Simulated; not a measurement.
# InCo3N: magnetic states

The task, for InCo3N: sweep the held total moment.

Method: DFT PBE, scalar-relativistic, plane waves, PAW.

3 further runs of the same task are left out: 3 that didn't finish.

## 1. The structure to begin with

Symmetry: Pm-3m, No. 221, cubic system. Conventional cell: a = 3.827 Å, b = 3.827 Å, c = 3.827 Å, α = 90.00°, β = 90.00°, γ = 90.00°. In (site symmetry m-3m) is surrounded by 12 Co at 2.71 Å. Co (site symmetry 4/mmm) has 2 N at 1.91 Å as nearest neighbours. N (site symmetry m-3m) has 6 Co at 1.91 Å as nearest neighbours.

As a file:

```cif
data_structure
_symmetry_space_group_name_H-M 'P 1'
_symmetry_Int_Tables_number 1
_cell_length_a 3.8271
_cell_length_b 3.8271
_cell_length_c 3.8271
_cell_angle_alpha 90.000
_cell_angle_beta 90.000
_cell_angle_gamma 90.000
_cell_volume 56.05
loop_
_atom_site_label
_atom_site_type_symbol
_atom_site_fract_x
_atom_site_fract_y
_atom_site_fract_z
_atom_site_occupancy
In1 In 0.00000 0.00000 0.00000 1
Co1 Co 0.50000 0.50000 0.00000 1
Co2 Co 0.50000 0.00000 0.50000 1
Co3 Co 0.00000 0.50000 0.50000 1
N1 N 0.50000 0.50000 0.50000 1
```

Source of the structure: the Materials Project (structure only). It is taken as it stands there.

## 2. The base input

input.yaml reads:

```yaml
crystal:
  lattice:
    - [3.8271013967, 0.0, 0.0]
    - [0.0, 3.8271013967, 0.0]
    - [0.0, 0.0, 3.8271013967]
  atoms:
    - { symbol: In, position: [0.0, 0.0, 0.0] }
    - { symbol: Co, position: [0.5, 0.5, 0.0], spin: 0.95 }
    - { symbol: Co, position: [0.5, 0.0, 0.5], spin: 0.95 }
    - { symbol: Co, position: [0.0, 0.5, 0.5], spin: 0.95 }
    - { symbol: "N", position: [0.5, 0.5, 0.5], spin: 0.12 }
basis:
  ecutwfc: 420
kpoints:
  mp_grid: { grid: [10, 10, 10] }
hamiltonian:
  xc: pbe
scf:
  occupations: { method: gaussian, width: 0.1 }
output:
  forces: true
  stress: true
  eigenvalues: true
  populations: true
magnetization:
  spin_polarized: true
```

Its results, from an earlier run: -4272.0837 eV/atom at zero smearing, pressure 3.45 GPa, largest force 0.000 eV/Å, no gap on the mesh, site moments Co +0.90 (×3), N +0.11 μB, in 12 SCF cycles and 27 s.

## 3. Held total moment set to 0 μB

input.yaml reads:

```yaml
crystal:
  lattice:
    - [3.8271013967, 0.0, 0.0]
    - [0.0, 3.8271013967, 0.0]
    - [0.0, 0.0, 3.8271013967]
  atoms:
    - { symbol: In, position: [0.0, 0.0, 0.0] }
    - { symbol: Co, position: [0.5, 0.5, 0.0] }
    - { symbol: Co, position: [0.5, 0.0, 0.5] }
    - { symbol: Co, position: [0.0, 0.5, 0.5] }
    - { symbol: "N", position: [0.5, 0.5, 0.5] }
basis:
  ecutwfc: 420
kpoints:
  mp_grid: { grid: [10, 10, 10] }
hamiltonian:
  xc: pbe
scf:
  occupations: { method: gaussian, width: 0.1 }
  lower_state_search: "off"
output:
  forces: true
  stress: true
  eigenvalues: true
magnetization:
  spin_polarized: true
  initial_magnetization: 0.0
  spin_locking: { lock_magnetization: hard }
```

Command:

```
$ dft run input.yaml --threads 1 --pin off --max-ram 2560MiB --backend cpu --events-out ev --progress --plain --runs-dir out
```

What it wrote, shortened:

```text
Warning: output.stress: scf.convergence.dr2_threshold = 1e-7 eV (the SCF's general default) is looser than the 5e-10 eV advised for a printed stress (1e-10 eV for each atom of the cell: 5). What an SCF threshold leaves in a stress goes as its square root, and in the free energy as the [...]
Warning: RAYON_NUM_THREADS=1 ignored (pool sized by the plan → 1); use --threads N
[...]
Pseudopotentials: kind: paw
Pseudopotential: In, paw, valence charge 13, recommended cutoff 420 eV (normal), In.paw
Pseudopotential: Co, paw, valence charge 17, recommended cutoff 420 eV (normal), Co.paw
Pseudopotential: N, paw, valence charge 5, recommended cutoff 420 eV (normal), N.paw
Functional definition: PBE
[...]
Crystal: 5 atoms, lattice volume = 56.054 Å³
Basis set: ecut = 420 eV, 1045 PW (Γ), exchange–correlation on 54×54×54 points (8 copies of the dense FFT grid, shifted against one another)
Bands: 42, of which v1, the nominal top of the filled ones, is band 35 counted from 1 (34 counted from 0)
Symmetry: 48 space group operations
Space group: Pm-3m (ITA 221), of the structure as read, at distance tolerance 3.8e-5 Å
k-points: 56 of 1000
[...]
SCF iter   1: F=—  HF=-21361.808239 eV  |F-HF|=—  |Δ(HF+E_count)|=         —  Δρ=6.89e-2 (↑6.89e-2 ↓6.89e-2)  dr2=8.35e0  dr2_m=0.00e0  M=0.000 μB ∫|m|=0.000 μB  β_m=0.30  ethr=3.10e-3  ⟨swp⟩=6.1  Hψ=7636  notcnv=0  defer=4
[...]
spin=Collinear: Kerker preconditioning applied to the charge; magnetization (m = ρ↑ − ρ↓) channel mixes plain (no charge-response kernel on spin).
[...]
SCF iter  11: F=-21360.233373 eV  HF=-21360.233373 eV  |F-HF|=8.73e-9  |Δ(HF+E_count)|=   6.75e-8  Δρ=3.85e-6 (↑3.85e-6 ↓3.85e-6)  dr2=1.49e-8  dr2_m=0.00e0  M=0.000 μB ∫|m|=0.000 μB  ethr=1.45e-10  ⟨swp⟩=8.5  Hψ=8970  notcnv=0
[...]
SCF converged after 11 iterations
Stability checked in part: among states of this total moment the steps that led to this state did not find it unstable. No probe was made; neither looks for a lower state of another moment (fixed_total_moment; see scf.lower_state_search)
Magnetization: 0.0000 μB (34.5000 up, 34.5000 down)
Absolute magnetization: 0.0000 μB (∫|ρ↑−ρ↓|)
Spin contamination: 0.0000 ħ² per cell (⟨S²⟩ above its minimum at these occupations)
Per-site moments (μB) at R_I (Å): [(0.0, 1.1162948568317193), (0.0, 0.789339663069375), (0.0, 0.789339663069375), (0.0, 0.789339663069375), (0.0, 0.789339663069375)]
Free energy (F): -21360.233373 eV
[...]
E sigma→0 (E₀):  -21360.216873 eV
Entropy (-TS):   -0.033000 eV (-6.600 meV/atom)
Fermi energy:    17.566276 (↑ 17.566276, ↓ 17.566276) eV
[...]
--- Forces (eV/Å), atoms counted from 1 ---
  atom   1  In     0.00000000    -0.00000000    -0.00000000
  atom   2  Co     0.00000000    -0.00000000    -0.00000000
  atom   3  Co     0.00000000    -0.00000000    -0.00000000
  atom   4  Co     0.00000000    -0.00000000    -0.00000000
  atom   5  N      0.00000000    -0.00000000    -0.00000000
[...]
--- Stress (GPa, compression-positive) ---
        0.464761       0.000000       0.000000
        0.000000       0.464761       0.000000
        0.000000       0.000000       0.464761
  P = ⅓ Tr σ = 0.4648 GPa (4.648 kbar)
--- Band table (eV; the first three rows and the last of 112) ---
[...]
```

Run time: 9.4 s. Hardware: 1 thread of Arm Neoverse V2, shared host; peak memory 0.44 GiB.

This run gives -4272.0434 eV/atom at zero smearing, pressure 0.46 GPa and no gap on the mesh. The log warns that no starting moments were given.

## 4. Held total moment: 1.5 μB

Edit input.yaml of step 3 so:

```diff
@@ -26,3 +26,3 @@
   spin_polarized: true
-  initial_magnetization: 0.0
+  initial_magnetization: 1.5
   spin_locking: { lock_magnetization: hard }
```

Command:

```
$ dft run input.yaml --threads 1 --pin off --max-ram 2560MiB --backend cpu --events-out ev --progress --plain --runs-dir out
```

What it wrote, shortened:

```text
Warning: output.stress: scf.convergence.dr2_threshold = 1e-7 eV (the SCF's general default) is looser than the 5e-10 eV advised for a printed stress (1e-10 eV for each atom of the cell: 5). What an SCF threshold leaves in a stress goes as its square root, and in the free energy as the [...]
Warning: RAYON_NUM_THREADS=1 ignored (pool sized by the plan → 1); use --threads N
[...]
Pseudopotentials: kind: paw
Pseudopotential: In, paw, valence charge 13, recommended cutoff 420 eV (normal), In.paw
Pseudopotential: Co, paw, valence charge 17, recommended cutoff 420 eV (normal), Co.paw
Pseudopotential: N, paw, valence charge 5, recommended cutoff 420 eV (normal), N.paw
Functional definition: PBE
[...]
Crystal: 5 atoms, lattice volume = 56.054 Å³
Basis set: ecut = 420 eV, 1045 PW (Γ), exchange–correlation on 54×54×54 points (8 copies of the dense FFT grid, shifted against one another)
Bands: 43, of which v1, the nominal top of the filled ones, is band 35 counted from 1 (34 counted from 0)
Symmetry: 48 space group operations
[...]
Magnetization: 1.5000 μB (35.2500 up, 33.7500 down)
Absolute magnetization: 1.7139 μB (∫|ρ↑−ρ↓|, with the PAW one-centre terms)
Spin contamination: 0.0242 ħ² per cell (⟨S²⟩ above its minimum at these occupations)
Per-site moments (μB) at R_I (Å): [(-0.02104237617790516, 1.1162948568317193), (0.48888051177964564, 0.789339663069375), (0.4888805117796458, 0.789339663069375), (0.4888805117796455, 0.789339663069375), (0.04814380401683579, 0.789339663069375)]
Free energy (F): -21360.316576 eV
[...]
E sigma→0 (E₀):  -21360.301510 eV
Entropy (-TS):   -0.030133 eV (-6.027 meV/atom)
Fermi energy:    17.563068 (↑ 17.454864, ↓ 17.671271) eV
[...]
--- Forces (eV/Å), atoms counted from 1 ---
  atom   1  In    -0.00000000     0.00000000    -0.00000000
  atom   2  Co    -0.00000000     0.00000000     0.00000000
  atom   3  Co     0.00000000    -0.00000000     0.00000000
  atom   4  Co     0.00000000     0.00000000    -0.00000000
  atom   5  N      0.00000000     0.00000000    -0.00000000
[...]
--- Stress (GPa, compression-positive) ---
        1.246049      -0.000000       0.000000
       -0.000000       1.246049       0.000000
        0.000000       0.000000       1.246049
  P = ⅓ Tr σ = 1.2460 GPa (12.460 kbar)
--- Band table (eV; the first three rows and the last of 112) ---
[...]
```

Wall time 25 s (1 thread of Arm Neoverse V2, shared host); peak memory 0.47 GiB.

This run gives -4272.0603 eV/atom at zero smearing, pressure 1.25 GPa and no gap on the mesh. Site moments in spheres: Co +0.49 (×3) μB; cell moment 1.50 μB.

## 5. Held total moment: 3 μB

Edit input.yaml of step 4 so:

```diff
@@ -26,3 +26,3 @@
   spin_polarized: true
-  initial_magnetization: 1.5
+  initial_magnetization: 3.0
   spin_locking: { lock_magnetization: hard }
```

Command:

```
$ dft run input.yaml --threads 1 --pin off --max-ram 2560MiB --backend cpu --events-out ev --progress --plain --runs-dir out
```

What it wrote, shortened:

```text
[...]
SCF converged after 11 iterations
Stability checked in part: among states of this total moment the steps that led to this state did not find it unstable. No probe was made; neither looks for a lower state of another moment (fixed_total_moment; see scf.lower_state_search)
Magnetization: 3.0000 μB (36.0000 up, 33.0000 down)
Absolute magnetization: 3.3364 μB (∫|ρ↑−ρ↓|, with the PAW one-centre terms)
Spin contamination: 0.0424 ħ² per cell (⟨S²⟩ above its minimum at these occupations)
Per-site moments (μB) at R_I (Å): [(-0.03461139124796411, 1.1162948568317193), (0.9525045418929685, 0.789339663069375), (0.9525045418929684, 0.789339663069375), (0.9525045418929683, 0.789339663069375), (0.11924980471211581, 0.789339663069375)]
Free energy (F): -21360.420111 eV
[...]
E sigma→0 (E₀):  -21360.414494 eV
Entropy (-TS):   -0.011234 eV (-2.247 meV/atom)
Fermi energy:    17.660084 (↑ 17.717736, ↓ 17.602433) eV
[...]
--- Forces (eV/Å), atoms counted from 1 ---
  atom   1  In    -0.00000000     0.00000000     0.00000000
  atom   2  Co     0.00000000     0.00000000     0.00000000
  atom   3  Co     0.00000000    -0.00000000     0.00000000
  atom   4  Co     0.00000000    -0.00000000    -0.00000000
  atom   5  N      0.00000000     0.00000000     0.00000000
[...]
--- Stress (GPa, compression-positive) ---
        3.941531       0.000000       0.000000
        0.000000       3.941531       0.000000
        0.000000       0.000000       3.941531
  P = ⅓ Tr σ = 3.9415 GPa (39.415 kbar)
--- Band table (eV; the first three rows and the last of 112) ---
[...]
```

Run time: 18 s. Hardware: 1 thread of Arm Neoverse V2, shared host; peak memory 0.47 GiB.

Result: -4272.0829 eV/atom at zero smearing, pressure 3.94 GPa and no gap on the mesh. Site moments in spheres: Co +0.95 (×3), N +0.12 μB; cell moment 3.00 μB.

## 6. Held total moment set to 4.5 μB

Edit input.yaml of step 5 so:

```diff
@@ -26,3 +26,3 @@
   spin_polarized: true
-  initial_magnetization: 3.0
+  initial_magnetization: 4.5
   spin_locking: { lock_magnetization: hard }
```

Command:

```
$ dft run input.yaml --threads 1 --pin off --max-ram 2560MiB --backend cpu --events-out ev --progress --plain --runs-dir out
```

What it wrote, shortened:

```text
Warning: output.stress: scf.convergence.dr2_threshold = 1e-7 eV (the SCF's general default) is looser than the 5e-10 eV advised for a printed stress (1e-10 eV for each atom of the cell: 5). What an SCF threshold leaves in a stress goes as its square root, and in the free energy as the [...]
Warning: RAYON_NUM_THREADS=1 ignored (pool sized by the plan → 1); use --threads N
[...]
Pseudopotentials: kind: paw
Pseudopotential: In, paw, valence charge 13, recommended cutoff 420 eV (normal), In.paw
Pseudopotential: Co, paw, valence charge 17, recommended cutoff 420 eV (normal), Co.paw
Pseudopotential: N, paw, valence charge 5, recommended cutoff 420 eV (normal), N.paw
Functional definition: PBE
[...]
Crystal: 5 atoms, lattice volume = 56.054 Å³
Basis set: ecut = 420 eV, 1045 PW (Γ), exchange–correlation on 54×54×54 points (8 copies of the dense FFT grid, shifted against one another)
Bands: 45, of which v1, the nominal top of the filled ones, is band 35 counted from 1 (34 counted from 0)
Symmetry: 48 space group operations
[...]
Magnetization: 4.5000 μB (36.7500 up, 32.2500 down)
Absolute magnetization: 4.6565 μB (∫|ρ↑−ρ↓|, with the PAW one-centre terms)
Spin contamination: 0.0418 ħ² per cell (⟨S²⟩ above its minimum at these occupations)
Per-site moments (μB) at R_I (Å): [(0.013988615968557805, 1.1162948568317193), (1.354781257027761, 0.789339663069375), (1.3547812570277622, 0.789339663069375), (1.3547812570277622, 0.789339663069375), (0.17836068064260385, 0.789339663069375)]
Free energy (F): -21359.809166 eV
[...]
E sigma→0 (E₀):  -21359.796806 eV
Entropy (-TS):   -0.024721 eV (-4.944 meV/atom)
Fermi energy:    17.977581 (↑ 18.625383, ↓ 17.329778) eV
[...]
--- Forces (eV/Å), atoms counted from 1 ---
  atom   1  In    -0.00000000     0.00000000     0.00000000
  atom   2  Co     0.00000000    -0.00000000     0.00000000
  atom   3  Co     0.00000000    -0.00000000    -0.00000000
  atom   4  Co     0.00000000     0.00000000    -0.00000000
  atom   5  N      0.00000000     0.00000000     0.00000000
[...]
--- Stress (GPa, compression-positive) ---
       10.763006       0.000000       0.000000
        0.000000      10.763006       0.000000
        0.000000       0.000000      10.763006
  P = ⅓ Tr σ = 10.7630 GPa (107.630 kbar)
--- Band table (eV; the first three rows and the last of 112) ---
[...]
```

It took 20 s on 1 thread of Arm Neoverse V2, shared host; peak memory 0.47 GiB.

This run gives -4271.9594 eV/atom at zero smearing, pressure 10.76 GPa and no gap on the mesh. Site moments in spheres: Co +1.35 (×3), N +0.18 μB; cell moment 4.50 μB.

## 7. Held total moment set to 6 μB

Edit input.yaml of step 6 so:

```diff
@@ -26,3 +26,3 @@
   spin_polarized: true
-  initial_magnetization: 4.5
+  initial_magnetization: 6.0
   spin_locking: { lock_magnetization: hard }
```

Command:

```
$ dft run input.yaml --threads 1 --pin off --max-ram 2560MiB --backend cpu --events-out ev --progress --plain --runs-dir out
```

What it wrote, shortened:

```text
[...]
SCF converged after 11 iterations
Stability checked in part: among states of this total moment the steps that led to this state did not find it unstable. No probe was made; neither looks for a lower state of another moment (fixed_total_moment; see scf.lower_state_search)
Magnetization: 6.0000 μB (37.5000 up, 31.5000 down)
Absolute magnetization: 6.0650 μB (∫|ρ↑−ρ↓|, with the PAW one-centre terms)
Spin contamination: 0.0483 ħ² per cell (⟨S²⟩ above its minimum at these occupations)
Per-site moments (μB) at R_I (Å): [(0.08987538273463924, 1.1162948568317193), (1.7242519431536572, 0.789339663069375), (1.7242519431536558, 0.789339663069375), (1.7242519431536552, 0.789339663069375), (0.27543143516806845, 0.789339663069375)]
Free energy (F): -21358.569976 eV
[...]
E sigma→0 (E₀):  -21358.551701 eV
Entropy (-TS):   -0.036549 eV (-7.310 meV/atom)
Fermi energy:    18.227799 (↑ 19.234108, ↓ 17.221491) eV
[...]
--- Forces (eV/Å), atoms counted from 1 ---
  atom   1  In    -0.00000000     0.00000000    -0.00000000
  atom   2  Co     0.00000000     0.00000000    -0.00000000
  atom   3  Co     0.00000000    -0.00000000     0.00000000
  atom   4  Co     0.00000000     0.00000000    -0.00000000
  atom   5  N      0.00000000    -0.00000000     0.00000000
[...]
--- Stress (GPa, compression-positive) ---
       20.563881       0.000000       0.000000
        0.000000      20.563881       0.000000
        0.000000       0.000000      20.563881
  P = ⅓ Tr σ = 20.5639 GPa (205.639 kbar)
--- Band table (eV; the first three rows and the last of 112) ---
[...]
```

It took 19 s on 1 thread of Arm Neoverse V2, shared host; peak memory 0.47 GiB.

Result: -4271.7103 eV/atom at zero smearing, pressure 20.56 GPa and no gap on the mesh. Site moments in spheres: In +0.09, Co +1.72 (×3), N +0.28 μB; cell moment 6.00 μB.

## 8. Held total moment: 7.5 μB

Edit input.yaml of step 7 so:

```diff
@@ -26,3 +26,3 @@
   spin_polarized: true
-  initial_magnetization: 6.0
+  initial_magnetization: 7.5
   spin_locking: { lock_magnetization: hard }
```

Command:

```
$ dft run input.yaml --threads 1 --pin off --max-ram 2560MiB --backend cpu --events-out ev --progress --plain --runs-dir out
```

What it wrote, shortened:

```text
[...]
SCF converged after 11 iterations
Stability checked in part: among states of this total moment the steps that led to this state did not find it unstable. No probe was made; neither looks for a lower state of another moment (fixed_total_moment; see scf.lower_state_search)
Magnetization: 7.5000 μB (38.2500 up, 30.7500 down)
Absolute magnetization: 7.5207 μB (∫|ρ↑−ρ↓|, with the PAW one-centre terms)
Spin contamination: 0.0497 ħ² per cell (⟨S²⟩ above its minimum at these occupations)
Per-site moments (μB) at R_I (Å): [(0.15835368634435956, 1.1162948568317193), (2.052853388666646, 0.789339663069375), (2.0528533886666422, 0.789339663069375), (2.0528533886666422, 0.789339663069375), (0.43094792704953805, 0.789339663069375)]
Free energy (F): -21356.802764 eV
[...]
E sigma→0 (E₀):  -21356.790707 eV
Entropy (-TS):   -0.024113 eV (-4.823 meV/atom)
Fermi energy:    18.399949 (↑ 19.746700, ↓ 17.053199) eV
[...]
--- Forces (eV/Å), atoms counted from 1 ---
  atom   1  In    -0.00000000     0.00000000     0.00000000
  atom   2  Co    -0.00000000    -0.00000000    -0.00000000
  atom   3  Co     0.00000000    -0.00000000     0.00000000
  atom   4  Co     0.00000000     0.00000000    -0.00000000
  atom   5  N      0.00000000     0.00000000     0.00000000
[...]
--- Stress (GPa, compression-positive) ---
       31.303899       0.000000       0.000000
        0.000000      31.303899       0.000000
        0.000000       0.000000      31.303899
  P = ⅓ Tr σ = 31.3039 GPa (313.039 kbar)
--- Band table (eV; the first three rows and the last of 112) ---
[...]
```

Run time: 19 s. Hardware: 1 thread of Arm Neoverse V2, shared host; peak memory 0.48 GiB.

This run gives -4271.3581 eV/atom at zero smearing, pressure 31.30 GPa and no gap on the mesh. Site moments in spheres: In +0.16, Co +2.05 (×3), N +0.43 μB; cell moment 7.50 μB.

## 9. Held total moment: 9 μB

Edit input.yaml of step 8 so:

```diff
@@ -26,3 +26,3 @@
   spin_polarized: true
-  initial_magnetization: 7.5
+  initial_magnetization: 9.0
   spin_locking: { lock_magnetization: hard }
```

Command:

```
$ dft run input.yaml --threads 1 --pin off --max-ram 2560MiB --backend cpu --events-out ev --progress --plain --runs-dir out
```

What it wrote, shortened:

```text
[...]
SCF converged after 10 iterations
Stability checked in part: among states of this total moment the steps that led to this state did not find it unstable. No probe was made; neither looks for a lower state of another moment (fixed_total_moment; see scf.lower_state_search)
Magnetization: 9.0000 μB (39.0000 up, 30.0000 down)
Absolute magnetization: 9.0053 μB (∫|ρ↑−ρ↓|, with the PAW one-centre terms)
Spin contamination: 0.0386 ħ² per cell (⟨S²⟩ above its minimum at these occupations)
Per-site moments (μB) at R_I (Å): [(0.27583153928877363, 1.1162948568317193), (2.3133889909719194, 0.789339663069375), (2.3133889909719207, 0.789339663069375), (2.3133889909719194, 0.789339663069375), (0.6098116738098311, 0.789339663069375)]
Free energy (F): -21354.455269 eV
[...]
E sigma→0 (E₀):  -21354.444143 eV
Entropy (-TS):   -0.022253 eV (-4.451 meV/atom)
Fermi energy:    18.505509 (↑ 20.313291, ↓ 16.697726) eV
[...]
--- Forces (eV/Å), atoms counted from 1 ---
  atom   1  In     0.00000000     0.00000000     0.00000000
  atom   2  Co     0.00000000    -0.00000000    -0.00000000
  atom   3  Co     0.00000000    -0.00000000     0.00000000
  atom   4  Co     0.00000000     0.00000000     0.00000000
  atom   5  N      0.00000000    -0.00000000     0.00000000
[...]
--- Stress (GPa, compression-positive) ---
       40.666501       0.000000       0.000000
        0.000000      40.666501       0.000000
        0.000000       0.000000      40.666501
  P = ⅓ Tr σ = 40.6665 GPa (406.665 kbar)
--- Band table (eV; the first three rows and the last of 112) ---
[...]
```

It took 19 s on 1 thread of Arm Neoverse V2, shared host; peak memory 0.48 GiB.

Result: -4270.8888 eV/atom at zero smearing, pressure 40.67 GPa and no gap on the mesh. Site moments in spheres: In +0.28, Co +2.31 (×3), N +0.61 μB; cell moment 9.00 μB.

[end of part 1 of 2]
